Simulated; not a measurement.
# An interface of Pt on Si

Aim: for Si, strain Pt to the base's plane.

Computed with an electronic-structure code (DFT PBE, scalar-relativistic, plane waves, PAW, unless a step's input says otherwise).

1 further run of the same task is left out (set aside as unsound or not needed).

## 1. Starting point

It takes space group Fd-3m (No. 227, cubic). Conventional cell: a = 5.470 Å, b = 5.470 Å, c = 5.470 Å, α = 90.00°, β = 90.00°, γ = 90.00°. Around Si (site symmetry -43m) lie 4 Si at 2.37 Å.

Coordinates:

```xyz
2
Lattice="0.0000 2.7350 2.7350 2.7350 0.0000 2.7350 2.7350 2.7350 0.0000" Properties=species:S:1:pos:R:3 pbc="T T T"
Si    4.1026    4.1026    4.1026
Si    2.7350    2.7350    2.7350
```

It goes back to an entry of the Materials Project.

It is the result of an earlier relaxation at this level (volume 20.46 Å³/atom; gap on the mesh: 0.65 eV).

## 2. The film's bulk on the base's lattice

The (100) plane of Pt is fitted to the (100) plane of Si, a strain of -2.6 % along x and -2.6 % along y; the third vector and the atoms relax.

input.yaml reads:

```yaml
crystal:
  lattice:
    - [3.8679403904, 0.0, 0.0]
    - [0.0, 3.8679403904, 0.0]
    - [-1.9339701952, 0.0, 2.0482780791]
  atoms:
    - { symbol: Pt, position: [0.0, 0.0, 0.0] }
    - { symbol: Pt, position: [0.5, 0.5, 0.0] }
basis:
  ecutwfc: 420
kpoints:
  mp_grid: { grid: [9, 9, 17] }
hamiltonian:
  xc: pbe
scf:
  occupations: { method: gaussian, width: 0.1 }
output:
  forces: true
  stress: true
  eigenvalues: true
relax:
  adjacent_minimum: "off"
  f_tol: 0.01
  max_steps: 50
  cell: { fix: [a, b, gamma], stress_tol: 0.1 }
```

The run is started by

```
$ dft run input.yaml --threads 4 --pin off --max-ram 8192MiB --backend cpu --events-out ev --progress --plain --runs-dir out
```

Output:

```text
Warning: crystal.symmetry: narrowed to the stabiliser of the k-point mesh — unitary ops 16 → 8; excluded 8 operations that carry a point of the 9×9×17 mesh (shift [0, 0, 0]) off the mesh (the run samples exactly the mesh kpoints.mp_grid names, as under crystal.symmetry.detect: false, and its converged state has the mesh's symmetry, not the crystal's; ε∞, the Born charges and the force constants of a linear response (`dielectric:` by the response, `phonons.method: dfpt`) are averaged over those of the crystal's operations that the state keeps within a tolerance, where `mesh_tensors`, `unaveraged_element` or `gamma_mean_max_change_ev_ang2` stands beside them; a row that `dielectric.field_direction` solves alone is averaged likewise, with nothing beside; a Γ-centred mesh of equal divisions is mapped onto itself by every operation and keeps the whole group, as does a half-shifted one under kpoints.further_shifts: images)
Warning: RAYON_NUM_THREADS=4 ignored (pool sized by the plan → 4); use --threads N
Engine: dft, aarch64-unknown-linux-gnu
Pseudopotentials: kind: paw
Pseudopotential: Pt, paw, valence charge 18, recommended cutoff 420 eV (normal), Pt.paw
Functional definition: PBE
  parameter kappa = 0.804
  parameter beta = 0.06672455060314922
  exchange = pbe_x(kappa = kappa, mu = beta*pi^2/3)
  correlation = pbe_c(beta = beta)
Crystal: 2 atoms, lattice volume = 30.644 Å³
Basis set: ecut = 420 eV, 597 PW (Γ), exchange–correlation on 54×54×40 points (8 copies of the dense FFT grid, shifted against one another)
Bands: 22, of which v1, the nominal top of the filled ones, is band 18 counted from 1 (17 counted from 0)
Symmetry: 8 space group operations
k-points: 385 of 1377
Non-local potential: Pt, projectors of the file, l = 0: 3, l = 1: 2, l = 2: 2, l = 3: 1
PAW form: soft (Blöchl's): semilocal exchange-correlation on the pseudo side does not see the compensation charge
PAW one-centre angular grid: Pt, 590 points (default); XC on 64 Gauss nodes
Initial density: superposition of atomic densities (neutral atoms: chi_scale 0, normalization atom), corrected by the library's trained network
Initial wavefunctions: pseudopotential atomic-orbital guess
Functional: x = pbe(κ = 0.804, μ = 0.2195149727645171), c = pbe(β = 0.06672455060314922)
SCF iter   1: F=—  HF=-25046.000875 eV  |F-HF|=—  |Δ(HF+E_count)|=         —  Δρ=3.49e-3  dr2=7.33e-4  ethr=1.77e-3  ⟨swp⟩=4.9  Hψ=32647  notcnv=0
preconditioner: auto → Kerker (q_TF=auto, 2.803 Å⁻¹)  [metal: Δε(μ)=0.001 eV  Ē_g=9.222 eV  σ=0.100 eV  W_gap=0.01  n_scr=14 (ndim 8)  ℏωp=30.0 eV  f_vac=0.000  D(μ)=3.74/eV (n_scr^D=48)]
SCF iter   2: F=—  HF=-25046.003179 eV  |F-HF|=—  |Δ(HF+E_count)|=   2.30e-3  Δρ=1.86e-3  dr2=2.04e-4  ethr=2.04e-6  ⟨swp⟩=2.7  Hψ=18299  notcnv=0
SCF iter   3: F=—  HF=-25046.003518 eV  |F-HF|=—  |Δ(HF+E_count)|=   3.39e-4  Δρ=1.84e-4  dr2=2.40e-6  ethr=5.67e-7  ⟨swp⟩=2.1  Hψ=12521  notcnv=0
SCF iter   4: F=—  HF=-25046.003520 eV  |F-HF|=—  |Δ(HF+E_count)|=   1.48e-6  Δρ=4.13e-5  dr2=1.61e-7  ethr=6.66e-9  ⟨swp⟩=2.3  Hψ=13399  notcnv=0
iter 5 did not close the SCF: its close was put off for the readings that it lacked (scf_convergence_deferred on its scf_iter line)
SCF iter   5: F=-25046.003520 eV  HF=-25046.003520 eV  |F-HF|=1.94e-9  |Δ(HF+E_count)|=   2.59e-7  Δρ=5.99e-6  dr2=7.01e-9  ethr=4.47e-10  ⟨swp⟩=2.0  Hψ=12200  notcnv=0
SCF iter   6: F=-25046.003520 eV  HF=-25046.003520 eV  |F-HF|=1.53e-10  |Δ(HF+E_count)|=   2.78e-9  Δρ=1.88e-6  dr2=8.49e-10  ethr=1.95e-11  ⟨swp⟩=1.9  Hψ=26601  notcnv=0
SCF 1 converged in 6 iterations: F = -25046.003520 eV  dr2 = 8.49e-10
relax step   1: F+E_penalty+E_count = -25046.00351993 eV  Δ(F+E_penalty+E_count) = +0.000e0 eV  max|allowed force component| = 1.578e-30 eV/Å  Δτ_max = 0.0000 Å  P = +5.883 GPa  Ω = 30.644 Å³  fix = [a, b, gamma]  reactions: a +8.388, b +8.286 GPa  (6 SCF iters, dr2 threshold 1.00e-7 eV, accepted)
Crystal: 2 atoms, lattice volume = 30.822 Å³
Initial density: handed on by an earlier stage of this run
Initial wavefunctions: those handed on with the density
iter 1 solved again at ethr=4.91e-7 eV; its pass at ethr=3.10e-3 eV (dr2=1.77e-4 eV) is discarded
SCF iter   1: F=—  HF=-25046.003507 eV  |F-HF|=—  |Δ(HF+E_count)|=         —  Δρ=1.03e-3  dr2=1.04e-4  ethr=4.91e-7  ⟨swp⟩=2.6  Hψ=44090  notcnv=0
preconditioner: auto → Kerker (q_TF=auto, 2.800 Å⁻¹)  [metal: Δε(μ)=0.008 eV  Ē_g=9.164 eV  σ=0.100 eV  W_gap=0.04  n_scr=14 (ndim 8)  ℏωp=29.9 eV  f_vac=0.000  D(μ)=3.84/eV (n_scr^D=56)]
SCF iter   2: F=—  HF=-25046.003490 eV  |F-HF|=—  |Δ(HF+E_count)|=   1.69e-5  Δρ=5.44e-4  dr2=2.97e-5  ethr=2.90e-7  ⟨swp⟩=1.0  Hψ=8470  notcnv=0
SCF iter   3: F=—  HF=-25046.003485 eV  |F-HF|=—  |Δ(HF+E_count)|=   5.37e-6  Δρ=5.30e-5  dr2=5.87e-7  ethr=8.24e-8  ⟨swp⟩=2.0  Hψ=12025  notcnv=0
iter 4 did not close the SCF: its close was put off for the readings that it lacked (scf_convergence_deferred on its scf_iter line)
SCF iter   4: F=-25046.003485 eV  HF=-25046.003485 eV  |F-HF|=5.76e-9  |Δ(HF+E_count)|=   2.38e-8  Δρ=1.36e-5  dr2=2.62e-8  ethr=1.63e-9  ⟨swp⟩=2.1  Hψ=11432  notcnv=0
iter 5 did not close the SCF: its close was put off for the readings that it lacked (scf_convergence_deferred on its scf_iter line)
SCF iter   5: F=-25046.003485 eV  HF=-25046.003485 eV  |F-HF|=4.62e-10  |Δ(HF+E_count)|=   7.44e-9  Δρ=2.65e-6  dr2=1.42e-9  ethr=7.27e-11  ⟨swp⟩=2.1  Hψ=12553  notcnv=0
SCF iter   6: F=-25046.003485 eV  HF=-25046.003485 eV  |F-HF|=2.18e-11  |Δ(HF+E_count)|=  5.09e-10  Δρ=5.80e-7  dr2=7.91e-11  ethr=3.95e-12  ⟨swp⟩=1.1  Hψ=21808  notcnv=0
SCF 2 converged in 6 iterations: F = -25046.003485 eV  dr2 = 7.91e-11
relax step   2: F+E_penalty+E_count = -25046.00348456 eV  Δ(F+E_penalty+E_count) = +3.537e-5 eV  max|allowed force component| = 2.209e-29 eV/Å  Δτ_max = 0.0000 Å  P = +4.397 GPa  Ω = 30.822 Å³  energy of the carried Pulay correction = -8.207e-5 eV  fix = [a, b, gamma]  reactions: a +7.058, b +7.011 GPa  (6 SCF iters, dr2 threshold 2.00e-7 eV, accepted)
Crystal: 2 atoms, lattice volume = 30.738 Å³
iter 1 solved again at ethr=1.49e-7 eV; its pass at ethr=3.10e-3 eV (dr2=5.36e-5 eV) is discarded
SCF iter   1: F=—  HF=-25046.003764 eV  |F-HF|=—  |Δ(HF+E_count)|=         —  Δρ=4.85e-4  dr2=2.31e-5  ethr=1.49e-7  ⟨swp⟩=2.3  Hψ=41060  notcnv=0
preconditioner: auto → Kerker (q_TF=auto, 2.801 Å⁻¹)  [metal: Δε(μ)=0.004 eV  Ē_g=9.187 eV  σ=0.100 eV  W_gap=0.03  n_scr=14 (ndim 8)  ℏωp=30.0 eV  f_vac=0.000  D(μ)=3.80/eV (n_scr^D=48)]
SCF iter   2: F=—  HF=-25046.003761 eV  |F-HF|=—  |Δ(HF+E_count)|=   3.83e-6  Δρ=2.56e-4  dr2=6.53e-6  ethr=6.42e-8  ⟨swp⟩=1.0  Hψ=8470  notcnv=0
iter 3 did not close the SCF: its close was put off for the readings that it lacked (scf_convergence_deferred on its scf_iter line)
SCF iter   3: F=-25046.003759 eV  HF=-25046.003759 eV  |F-HF|=5.09e-8  |Δ(HF+E_count)|=   1.25e-6  Δρ=2.56e-5  dr2=1.55e-7  ethr=1.81e-8  ⟨swp⟩=1.9  Hψ=11791  notcnv=0
iter 4 did not close the SCF: its close was put off for the readings that it lacked (scf_convergence_deferred on its scf_iter line)
SCF iter   4: F=-25046.003759 eV  HF=-25046.003759 eV  |F-HF|=4.77e-10  |Δ(HF+E_count)|=   1.71e-8  Δρ=7.73e-6  dr2=9.12e-9  ethr=4.30e-10  ⟨swp⟩=2.1  Hψ=11484  notcnv=0
iter 5 did not close the SCF: its close was put off for the readings that it lacked (scf_convergence_deferred on its scf_iter line)
SCF iter   5: F=-25046.003759 eV  HF=-25046.003759 eV  |F-HF|=8.73e-11  |Δ(HF+E_count)|=   1.60e-9  Δρ=1.37e-6  dr2=3.49e-10  ethr=2.53e-11  ⟨swp⟩=2.1  Hψ=11681  notcnv=0
SCF iter   6: F=-25046.003759 eV  HF=-25046.003759 eV  |F-HF|=7.28e-12  |Δ(HF+E_count)|=  1.13e-10  Δρ=2.82e-7  dr2=1.92e-11  ethr=1.00e-12  ⟨swp⟩=1.0  Hψ=23168  notcnv=0
SCF 3 converged in 6 iterations: F = -25046.003759 eV  dr2 = 1.92e-11
relax step   3: F+E_penalty+E_count = -25046.00375937 eV  Δ(F+E_penalty+E_count) = -2.748e-4 eV  max|allowed force component| = 3.155e-30 eV/Å  Δτ_max = 0.0000 Å  P = +5.092 GPa  Ω = 30.738 Å³  energy of the carried Pulay correction = -4.331e-5 eV  fix = [a, b, gamma]  reactions: a +7.681, b +7.609 GPa  (6 SCF iters, dr2 threshold 2.00e-7 eV, accepted)
Initial wavefunctions: pseudopotential atomic-orbital guess (no wavefunctions were taken with the density)
iter 1 solved again at ethr=5.54e-9 eV; its pass at ethr=3.10e-3 eV (dr2=1.99e-6 eV) is discarded
SCF iter   1: F=—  HF=-25046.003804 eV  |F-HF|=—  |Δ(HF+E_count)|=         —  Δρ=1.12e-5  dr2=6.63e-9  ethr=5.54e-9  ⟨swp⟩=3.7  Hψ=59734  notcnv=0
preconditioner: auto → Kerker (q_TF=auto, 2.801 Å⁻¹)  [metal: Δε(μ)=0.005 eV  Ē_g=9.187 eV  σ=0.100 eV  W_gap=0.03  n_scr=14 (ndim 8)  ℏωp=30.0 eV  f_vac=0.000  D(μ)=3.80/eV (n_scr^D=48)]
SCF iter   2: F=—  HF=-25046.003804 eV  |F-HF|=—  |Δ(HF+E_count)|=   4.58e-8  Δρ=5.73e-6  dr2=1.60e-9  ethr=1.84e-11  ⟨swp⟩=2.2  Hψ=14059  notcnv=0
iter 3 did not close the SCF: its close was put off for the readings that it lacked (scf_convergence_deferred on its scf_iter line)
SCF iter   3: F=-25046.003804 eV  HF=-25046.003804 eV  |F-HF|=1.46e-11  |Δ(HF+E_count)|=  7.86e-10  Δρ=4.57e-7  dr2=1.78e-11  ethr=4.44e-12  ⟨swp⟩=2.1  Hψ=15200  notcnv=0
iter 4 did not close the SCF: its close was put off for the readings that it lacked (scf_convergence_deferred on its scf_iter line)
SCF iter   4: F=-25046.003804 eV  HF=-25046.003804 eV  |F-HF|=2.18e-11  |Δ(HF+E_count)|=  2.18e-11  Δρ=5.71e-8  dr2=7.10e-13  ethr=1.00e-12  ⟨swp⟩=1.0  Hψ=8470  notcnv=0
iter 5 did not close the SCF: its close was put off for the readings that it lacked (scf_convergence_deferred on its scf_iter line)
SCF iter   5: F=-25046.003804 eV  HF=-25046.003804 eV  |F-HF|=2.18e-11  |Δ(HF+E_count)|=  3.64e-12  Δρ=1.99e-8  dr2=1.11e-13  ethr=1.00e-12  ⟨swp⟩=1.0  Hψ=8470  notcnv=0
iter 6 did not close the SCF: its close was put off for the readings that it lacked (scf_convergence_deferred on its scf_iter line)
SCF iter   6: F=-25046.003804 eV  HF=-25046.003804 eV  |F-HF|=3.64e-12  |Δ(HF+E_count)|=  1.09e-11  Δρ=4.20e-9  dr2=3.87e-15  ethr=1.00e-12  ⟨swp⟩=1.0  Hψ=8470  notcnv=0
SCF iter   7: F=-25046.003804 eV  HF=-25046.003804 eV  |F-HF|=7.28e-12  |Δ(HF+E_count)|=  7.28e-12  Δρ=9.93e-10  dr2=1.79e-16  ethr=1.00e-12  ⟨swp⟩=1.0  Hψ=18480  notcnv=0
SCF 4 converged in 7 iterations: F = -25046.003804 eV  dr2 = 1.79e-16
relax step   4: F+E_penalty+E_count = -25046.00380447 eV  Δ(F+E_penalty+E_count) = -4.510e-5 eV  max|allowed force component| = 3.944e-30 eV/Å  Δτ_max = 0.0000 Å  P = +5.090 GPa  Ω = 30.738 Å³  fix = [a, b, gamma]  reactions: a +7.680, b +7.607 GPa  stress off target by 3.34e-2 GPa on what of the cell is left free  SCF on the basis re-selected at this cell (its energy is not comparable with the rows above)  (7 SCF iters)
basis re-selected at this cell: Δ(F+E_penalty+E_count) = -4.510e-5 eV, ΔP = -0.002 GPa vs the last step (what re-selecting the basis moved, of the pressure what is left beyond the Pulay correction that the steps carried, after the strain that the cell walked since its last selection, with what the two solves' SCF thresholds leave and, on support functions, any second-order correction that the steps lacked; it is no measure of the basis error at this ecutwfc). This SCF's stress stands 3.34e-2 GPa from its target on what of the cell is left free (relax.cell.stress_tol is 1.00e-1 GPa) and its largest allowed force component is 3.94e-30 eV/Å (relax.f_tol is 1.00e-2 eV/Å): within both
SCF converged after 7 iterations
Free energy (F): -25046.003804 eV
Harris-Foulkes:  -25046.003804 eV  (|F-HF|=7.28e-12)
Internal energy: -25045.984802 eV  (E = F + TS)
E sigma→0 (E₀):  -25045.994303 eV
Entropy (-TS):   -0.019003 eV (-9.501 meV/atom)
Fermi energy:    22.805171 eV
--- Per-component energies (eV) ---
  E_band       = -274.201511
  E_kinetic    = 1275.519021
  E_local      = -2973.461596  (includes V_loc(G=0)·N_el)
  E_nonlocal   = 399.663018
  E_hartree    = 1103.423856
  E_xc         = -523.764225
  E_vxc        = -605.967192  (∫ρ·V_xc dr)
  E_paw        = -18907.939989  (= ΣΔE_a)
  E_vpaw       = -576.802861  (= ΣTr[D̂ρ^β])
  E_aug_tail   = 0.000389  (compensation charges beyond the density's cutoff)
  E_ewald      = -5419.425275
  E_smearing   = -0.019003  (= −TS)
  E_closure    = 0.000000  (closes the sum)
  Σ components = -25046.003804   (vs F -25046.003804, Δ=0.00e0)
--- Forces (eV/Å), atoms counted from 1 ---
  atom   1  Pt     0.00000000     0.00000000     0.00000000
  atom   2  Pt     0.00000000     0.00000000     0.00000000
  max |Σ_I F_I| component: 7.89e-30 eV/Å
--- Stress (GPa, compression-positive) ---
        7.680250      -0.000000       0.025096
       -0.000000       7.607280      -0.000000
        0.025096      -0.000000      -0.017288
  P = ⅓ Tr σ = 5.0901 GPa (50.901 kbar)
--- Band table (eV; the first three rows and the last of 385) ---
  k-point 0: bands = ["-75.6081", "-75.5639", "-30.0406", "-29.8288", "-29.7741", "-29.6287", "-29.6085", "-29.6058", "12.8012", "15.9623", "16.4099", "18.6828", "19.3927", "19.3954", "20.7870", "21.6365", "22.7601", "22.9887", "23.6271", "25.0256", "32.0527", "33.6446"]
  k-point 1: bands = ["-75.6070", "-75.5639", "-30.0337", "-29.8360", "-29.7743", "-29.6427", "-29.6131", "-29.6104", "12.9700", "16.0793", "16.5250", "18.5859", "19.4844", "19.4871", "20.6612", "21.6749", "22.1816", "22.5407", "23.6273", "25.9200", "31.6357", "33.8450"]
  k-point 2: bands = ["-75.6036", "-75.5639", "-30.0137", "-29.8564", "-29.7748", "-29.6824", "-29.6263", "-29.6235", "13.4616", "16.4033", "16.8682", "18.3183", "19.7559", "19.7586", "20.3238", "20.9187", "21.7863", "21.9637", "23.6279", "27.4345", "31.0443", "33.3214"]
  k-point 384: bands = ["-75.5793", "-75.5770", "-30.0376", "-30.0232", "-29.7275", "-29.7113", "-29.6592", "-29.6457", "15.7835", "15.9858", "18.6887", "18.7949", "19.5564", "19.5625", "20.6531", "20.6829", "22.2665", "22.6050", "23.3337", "24.3251", "29.2114", "30.3615"]
--- Relaxed structure (3 steps of the walk, 3 accepted, 1 SCFs on fresh bases) ---
  F+E_penalty+E_count = -25046.00380447 eV   max|allowed force component| = 3.944e-30 eV/Å   (the final SCF, on the basis selected at the relaxed cell)
  cell:  # Å, volume = 30.7381 Å³
    - [3.8679402685880557, 0.0, 0.0009707330451191249]
    - [0.0, 3.8679403904, 0.0]
    - [-1.9334560800387166, 0.0, 2.0540689476560963]
  atoms:
    - { symbol: Pt, position: [0.0, 0.0, 0.0] }
    - { symbol: Pt, position: [0.5, 0.5, -2.710505431213761e-20] }
```

Run time: 14 s. Hardware: 4 threads of Arm Neoverse V1, shared host; peak memory 0.51 GiB.

The steps of the relaxation:

| step | energy from step 1 (eV/cell) | largest force component (eV/Å) | pressure (GPa) | volume (Å³) |
| --- | --- | --- | --- | --- |
| 1 | 0.0000 | 0.0000 | 5.88 | 30.64 |
| 2 | 0.0000 | 0.0000 | 4.40 | 30.82 |
| 3 | -0.0002 | 0.0000 | 5.09 | 30.74 |
| 4 | -0.0003 | 0.0000 | 5.09 | 30.74 |

Step 1 is the start. Step 4 repeats the geometry before it on a plane-wave basis chosen anew for that cell, so its energy need not be comparable with the rows above.

|  | before | after | change |
| --- | --- | --- | --- |
| a (Å) | 3.868 | 3.868 | 0.0 % |
| b (Å) | 3.868 | 3.868 | 0.0 % |
| c (Å) | 2.817 | 2.821 | +0.1 % |
| β (°) | 133.36 | 133.25 | -0.1 % |
| volume (Å³/atom) | 15.32 | 15.37 | +0.3 % |
| shortest distance (Å) | 2.735 | 2.735 | 0.0 % |
| space group (0.01 Å) | I4/mmm | I4/mmm | same |

(Continued in part 2 of 2.)
